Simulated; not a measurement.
**Molecular dynamics of ZrO2**

Input:

```yaml
crystal:
  lattice:
    - [5.005752, 0.0, 0.0]
    - [0.0, 5.005752, 0.0]
    - [0.0, 0.0, 5.005752]
  atoms:
    - { symbol: Zr, position: [-0.03110885, 0.01106665, -0.05492969] }
    - { symbol: O, position: [0.15028766, 0.29289602, 0.14532526] }
    - { symbol: O, position: [0.65623824, 0.76098124, 0.66734089] }
    - { symbol: Zr, position: [0.43077562, 0.50460182, -0.01874279] }
    - { symbol: O, position: [0.76029146, 0.6853602, 0.19281245] }
    - { symbol: O, position: [0.21001458, 0.21592238, 0.66496832] }
    - { symbol: Zr, position: [0.45118498, 0.0015369, 0.45724415] }
    - { symbol: O, position: [0.71666291, 0.28492807, 0.67656052] }
    - { symbol: O, position: [0.22475564, 0.81252107, 0.17461111] }
    - { symbol: Zr, position: [-0.03148005, 0.51954892, 0.43895409] }
    - { symbol: O, position: [0.18021514, 0.67821642, 0.70704822] }
    - { symbol: O, position: [0.61822218, 0.19283229, 0.15445176] }
basis:
  ecutwfc: 420.0
kpoints:
  mp_grid: { grid: [2, 2, 2] }
hamiltonian:
  xc: pbe
  dispersion: d3bj
  pseudopotentials: { kind: paw, paw: { folder: soft_1 } }
scf:
  occupations: { method: fermi_dirac, width: 0.17 }
  lower_state_search: "off"
md:
  timestep: 1
  n_steps: 400
  ensemble: nvt_langevin
  temperature: 1600.0
  initial_velocities: maxwell_boltzmann
  seed: 122628
  friction: 0.02
  temperature_schedule:
    - { n_steps: 300, end_temperature: 300.0 }
    - { n_steps: 100, end_temperature: 300.0 }
```

Run as:

```bash
$ dft run input.yaml --threads 1 --pin off --max-ram 3072MiB --backend cpu --events-out ev --progress --plain --runs-dir out
```

It goes on from the last frame of an earlier run, with new velocities.

Output, in part (step lines):

```
md step     0: t =     0.00 fs  T =  1466.7 K (target 1600.0 K)  F+E_penalty+E_count = -21295.36827561 eV  E_kin = 2.274976 eV  (12 SCF iters)
md step     1: t =     1.00 fs  T =  1591.7 K (target 1597.8 K)  F+E_penalty+E_count = -21295.31615620 eV  E_kin = 2.468970 eV  (8 SCF iters)
md step     2: t =     2.00 fs  T =  1716.7 K (target 1593.5 K)  F+E_penalty+E_count = -21295.28308963 eV  E_kin = 2.662773 eV  (8 SCF iters)
md step     3: t =     3.00 fs  T =  1820.7 K (target 1589.2 K)  F+E_penalty+E_count = -21295.27974651 eV  E_kin = 2.824163 eV  (8 SCF iters)
md step     4: t =     4.00 fs  T =  1786.5 K (target 1584.8 K)  F+E_penalty+E_count = -21295.30215569 eV  E_kin = 2.771126 eV  (8 SCF iters)
md step     5: t =     5.00 fs  T =  1879.1 K (target 1580.5 K)  F+E_penalty+E_count = -21295.34151805 eV  E_kin = 2.914634 eV  (6 SCF iters)
md step     6: t =     6.00 fs  T =  1991.1 K (target 1576.2 K)  F+E_penalty+E_count = -21295.37943344 eV  E_kin = 3.088428 eV  (6 SCF iters)
md step     7: t =     7.00 fs  T =  2074.6 K (target 1571.8 K)  F+E_penalty+E_count = -21295.41074296 eV  E_kin = 3.218017 eV  (6 SCF iters)
[... lines left out ...]
md step   398: t =   398.00 fs  T =   386.1 K (target 300.0 K)  F+E_penalty+E_count = -21297.76702888 eV  E_kin = 0.598884 eV  (5 SCF iters)
md step   399: t =   399.00 fs  T =   389.2 K (target 300.0 K)  F+E_penalty+E_count = -21297.76389728 eV  E_kin = 0.603768 eV  (5 SCF iters)
md step   400: t =   400.00 fs  T =   391.2 K (target 300.0 K)  F+E_penalty+E_count = -21297.75975743 eV  E_kin = 0.606744 eV  (7 SCF iters)
```

The steps, from the saved trajectory:

```
time (fs)  T (K)  potential energy less start (eV)
      0.0   1467                             0.000
     13.0   1565                             0.000
     26.0   1711                            -0.554
     39.0   2004                            -1.109
     52.0   1836                            -0.853
     65.0   1442                            -1.083
     78.0   1128                            -1.033
     91.0   1503                            -1.175
    104.0   1616                            -1.586
    117.0   1406                            -1.289
    130.0   1499                            -1.694
    143.0    806                            -0.927
    156.0   1033                            -0.980
    169.0   1004                            -1.680
    182.0    694                            -1.321
    195.0   1385                            -1.378
    208.0   1020                            -0.714
    221.0   1202                            -1.806
    234.0    924                            -1.192
    247.0   1020                            -1.820
    260.0    815                            -1.517
    273.0   1053                            -1.874
    286.0    924                            -1.830
    299.0    567                            -1.961
    312.0    554                            -2.085
    325.0    474                            -2.119
    338.0    444                            -2.228
    351.0    563                            -2.407
    364.0    327                            -2.298
    377.0    327                            -2.506
    390.0    318                            -2.440
```

The run went to its last step. The schedule's set-point averaged 409 K over the second half and the system 712 K, so it lags behind the ramp. A run of 0.4 ps of so small a system gives no equilibrium averages. Limits of this set-up: coarse k mesh.

Mean squared displacements from the first frame to the last, about the centre of mass: Zr 0.03 Å², O 0.18 Å².

Last frame:

```xyz
12
Lattice="5.0058 0.0000 0.0000 0.0000 5.0058 0.0000 0.0000 0.0000 5.0058" Properties=species:S:1:pos:R:3
Zr -0.322 -0.460 -0.416
O 0.916 0.955 1.054
O 3.474 3.363 3.459
Zr 2.236 2.068 -0.417
O 3.398 3.316 1.047
O 0.725 0.867 3.569
Zr 2.107 -0.400 2.108
O 3.323 0.769 3.240
O 0.953 3.443 0.722
Zr -0.439 2.051 2.145
O 0.966 3.272 3.197
O 3.369 0.782 0.743
```

Time of the run: 16 min on 1 thread of Intel(R) Xeon(R) Platinum 8259CL CPU @ 2.50GHz (Skylake/Cascade Lake) (shared host), peak memory 0.52 GiB.
